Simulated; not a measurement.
# WSe2: interstitial H

Aim: put interstitial H into a supercell of WSe2 (P-3m1 host), relax it, and see where its spin, its levels and any extra charge sit.

Method: DFT PBE, scalar-relativistic, plane waves, PAW.

1 further run of the same task is left out (it didn't finish).

### Step 1. Starting point

Symmetry: P-3m1, No. 164, trigonal system. The conventional cell has a = 3.318 Å, b = 3.318 Å, c = 24.069 Å, α = 90.00°, β = 90.00°, γ = 120.00°. W (site symmetry 3m) has 6 Se at 2.54 Å in its first shell of neighbours. Se (site symmetry 3m) is surrounded by 3 W at 2.54 Å.

Coordinates:

```xyz
54
Lattice="9.9536 0.0000 0.0000 -4.9768 8.6200 0.0000 0.0000 0.0000 24.0685" Properties=species:S:1:pos:R:3 pbc="T T T"
W     1.6589    0.9578    3.4066
W     0.0000    3.8311    3.4066
W    -1.6589    6.7045    3.4066
W     4.9768    0.9578    3.4066
W     3.3179    3.8311    3.4066
W     1.6589    6.7045    3.4066
W     8.2946    0.9578    3.4066
W     6.6357    3.8311    3.4066
W     4.9768    6.7045    3.4066
W     0.0000    1.9156   20.6619
W    -1.6589    4.7889   20.6619
W    -3.3179    7.6623   20.6619
W     3.3179    1.9156   20.6619
W     1.6589    4.7889   20.6619
W     0.0000    7.6623   20.6619
W     6.6357    1.9156   20.6619
W     4.9768    4.7889   20.6619
W     3.3179    7.6623   20.6619
Se    0.0000    1.9156    5.0687
Se   -1.6589    4.7889    5.0687
Se   -3.3179    7.6623    5.0687
Se    3.3179    1.9156    5.0687
Se    1.6589    4.7889    5.0687
Se    0.0000    7.6623    5.0687
Se    6.6357    1.9156    5.0687
Se    4.9768    4.7889    5.0687
Se    3.3179    7.6623    5.0687
Se    1.6589    0.9578   22.3250
Se    0.0000    3.8311   22.3250
Se   -1.6589    6.7045   22.3250
Se    4.9768    0.9578   22.3250
Se    3.3179    3.8311   22.3250
Se    1.6589    6.7045   22.3250
Se    8.2946    0.9578   22.3250
Se    6.6357    3.8311   22.3250
Se    4.9768    6.7045   22.3250
Se    0.0000    1.9156    1.7435
Se   -1.6589    4.7889    1.7435
Se   -3.3179    7.6623    1.7435
Se    3.3179    1.9156    1.7435
Se    1.6589    4.7889    1.7435
Se    0.0000    7.6623    1.7435
Se    6.6357    1.9156    1.7435
Se    4.9768    4.7889    1.7435
Se    3.3179    7.6623    1.7435
Se    1.6589    0.9578   18.9998
Se    0.0000    3.8311   18.9998
Se   -1.6589    6.7045   18.9998
Se    4.9768    0.9578   18.9998
Se    3.3179    3.8311   18.9998
Se    1.6589    6.7045   18.9998
Se    8.2946    0.9578   18.9998
Se    6.6357    3.8311   18.9998
Se    4.9768    6.7045   18.9998
```

The runs take a perfect supercell of 54 atoms; the defect goes to fractional position (0.583, 0.167, 0.000).

### Step 2. The perfect supercell

input.yaml reads:

```yaml
crystal:
  lattice:
    - [9.95356, 0.0, 0.0]
    - [-4.97678, 8.620036, 0.0]
    - [0.0, 0.0, 24.068519]
  atoms:
    - { symbol: W, position: [0.222222, 0.111111, 0.141538] }
    - { symbol: W, position: [0.222222, 0.444444, 0.141538] }
    - { symbol: W, position: [0.222222, 0.777778, 0.141538] }
    - { symbol: W, position: [0.555556, 0.111111, 0.141538] }
    - { symbol: W, position: [0.555556, 0.444444, 0.141538] }
    - { symbol: W, position: [0.555556, 0.777778, 0.141538] }
    - { symbol: W, position: [0.888889, 0.111111, 0.141538] }
    - { symbol: W, position: [0.888889, 0.444444, 0.141538] }
    - { symbol: W, position: [0.888889, 0.777778, 0.141538] }
    - { symbol: W, position: [0.111111, 0.222222, 0.858462] }
    - { symbol: W, position: [0.111111, 0.555556, 0.858462] }
    - { symbol: W, position: [0.111111, 0.888889, 0.858462] }
    - { symbol: W, position: [0.444444, 0.222222, 0.858462] }
    - { symbol: W, position: [0.444444, 0.555556, 0.858462] }
    - { symbol: W, position: [0.444444, 0.888889, 0.858462] }
    - { symbol: W, position: [0.777778, 0.222222, 0.858462] }
    - { symbol: W, position: [0.777778, 0.555556, 0.858462] }
    - { symbol: W, position: [0.777778, 0.888889, 0.858462] }
    - { symbol: Se, position: [0.111111, 0.222222, 0.210594] }
    - { symbol: Se, position: [0.111111, 0.555556, 0.210594] }
    - { symbol: Se, position: [0.111111, 0.888889, 0.210594] }
    - { symbol: Se, position: [0.444444, 0.222222, 0.210594] }
    - { symbol: Se, position: [0.444444, 0.555556, 0.210594] }
    - { symbol: Se, position: [0.444444, 0.888889, 0.210594] }
    - { symbol: Se, position: [0.777778, 0.222222, 0.210594] }
    - { symbol: Se, position: [0.777778, 0.555556, 0.210594] }
    - { symbol: Se, position: [0.777778, 0.888889, 0.210594] }
    - { symbol: Se, position: [0.222222, 0.111111, 0.927562] }
    - { symbol: Se, position: [0.222222, 0.444444, 0.927562] }
    - { symbol: Se, position: [0.222222, 0.777778, 0.927562] }
    - { symbol: Se, position: [0.555556, 0.111111, 0.927562] }
    - { symbol: Se, position: [0.555556, 0.444444, 0.927562] }
    - { symbol: Se, position: [0.555556, 0.777778, 0.927562] }
    - { symbol: Se, position: [0.888889, 0.111111, 0.927562] }
    - { symbol: Se, position: [0.888889, 0.444444, 0.927562] }
    - { symbol: Se, position: [0.888889, 0.777778, 0.927562] }
    - { symbol: Se, position: [0.111111, 0.222222, 0.072438] }
    - { symbol: Se, position: [0.111111, 0.555556, 0.072438] }
    - { symbol: Se, position: [0.111111, 0.888889, 0.072438] }
    - { symbol: Se, position: [0.444444, 0.222222, 0.072438] }
    - { symbol: Se, position: [0.444444, 0.555556, 0.072438] }
    - { symbol: Se, position: [0.444444, 0.888889, 0.072438] }
    - { symbol: Se, position: [0.777778, 0.222222, 0.072438] }
    - { symbol: Se, position: [0.777778, 0.555556, 0.072438] }
    - { symbol: Se, position: [0.777778, 0.888889, 0.072438] }
    - { symbol: Se, position: [0.222222, 0.111111, 0.789406] }
    - { symbol: Se, position: [0.222222, 0.444444, 0.789406] }
    - { symbol: Se, position: [0.222222, 0.777778, 0.789406] }
    - { symbol: Se, position: [0.555556, 0.111111, 0.789406] }
    - { symbol: Se, position: [0.555556, 0.444444, 0.789406] }
    - { symbol: Se, position: [0.555556, 0.777778, 0.789406] }
    - { symbol: Se, position: [0.888889, 0.111111, 0.789406] }
    - { symbol: Se, position: [0.888889, 0.444444, 0.789406] }
    - { symbol: Se, position: [0.888889, 0.777778, 0.789406] }
basis:
  ecutwfc: 420
  fft_grid_basis: typed
kpoints:
  mp_grid: { grid: [3, 3, 1] }
hamiltonian:
  xc: pbe
  pseudopotentials: { kind: paw }
scf:
  occupations: { method: gaussian, width: 0.05 }
output:
  forces: true
  stress: false
  eigenvalues: true
  bader: false
  write_density: true
  volumetric_format: npy
```

Started as:

```
> dft run input.yaml --threads 8 --pin off --max-ram 16384MiB --backend cpu --events-out ev --progress --plain --runs-dir out
```

What it wrote, shortened:

```text
Warning: the atoms were moved onto the symmetric positions of the space group found under crystal.symmetry.tolerance 1.0e-5 (fractional; no operation is sought that the atoms, as they stand in a round, miss by more than twice it, and no atom is moved by as much as it), and the run uses [...]
Warning: RAYON_NUM_THREADS=8 ignored (pool sized by the plan → 8); use --threads N
[...]
Pseudopotentials: kind: paw
Pseudopotential: W, paw, valence charge 14, recommended cutoff 420 eV (normal), W.paw
Pseudopotential: Se, paw, valence charge 16, recommended cutoff 420 eV (normal), Se.paw
Functional definition: PBE
[...]
Crystal: 54 atoms, lattice volume = 2065.080 Å³
Basis set: ecut = 420 eV, 40437 PW (Γ), exchange–correlation on 144×144×324 points (8 copies of the dense FFT grid, shifted against one another)
[...]
k-points: 3 of 9
[...]
SCF iter   1: F=—  HF=-383843.645573 eV  |F-HF|=—  |Δ(HF+E_count)|=         —  Δρ=3.46e-3  dr2=4.60e-1  ethr=1.77e-3  ⟨swp⟩=7.3  Hψ=5778  notcnv=0  defer=13
[...]
SCF iter   9: F=-383843.715898 eV  HF=-383843.715898 eV  |F-HF|=2.18e-8  |Δ(HF+E_count)|=   2.63e-7  Δρ=6.35e-7  dr2=1.48e-8  ethr=1.21e-11  ⟨swp⟩=11.7  Hψ=6223  notcnv=0
[...]
SCF converged after 9 iterations
Free energy (F): -383843.715898 eV
[...]
E sigma→0 (E₀):  -383843.715898 eV
Fermi energy:    5.079667 eV
[...]
--- Forces (eV/Å), atoms counted from 1 ---
  atom   1  W     -0.00000000     0.00000000     0.00540487
  atom   2  W      0.00000000     0.00000000     0.00540487
  atom   3  W     -0.00000000     0.00000000     0.00540487
  atom   4  W      0.00000000     0.00000000     0.00540487
  atom   5  W     -0.00000000     0.00000000     0.00540487
  atom   6  W     -0.00000000     0.00000000     0.00540487
  atom   7  W      0.00000000     0.00000000     0.00540487
  atom   8  W     -0.00000000     0.00000000     0.00540487
[...]
--- Band table (eV) ---
[...]
```

It took 30 s on 8 threads of Intel Xeon Platinum 8259CL at 2.50GHz (Skylake/Cascade Lake), shared host; peak memory 12 GiB.

[end of part 1 of 4]
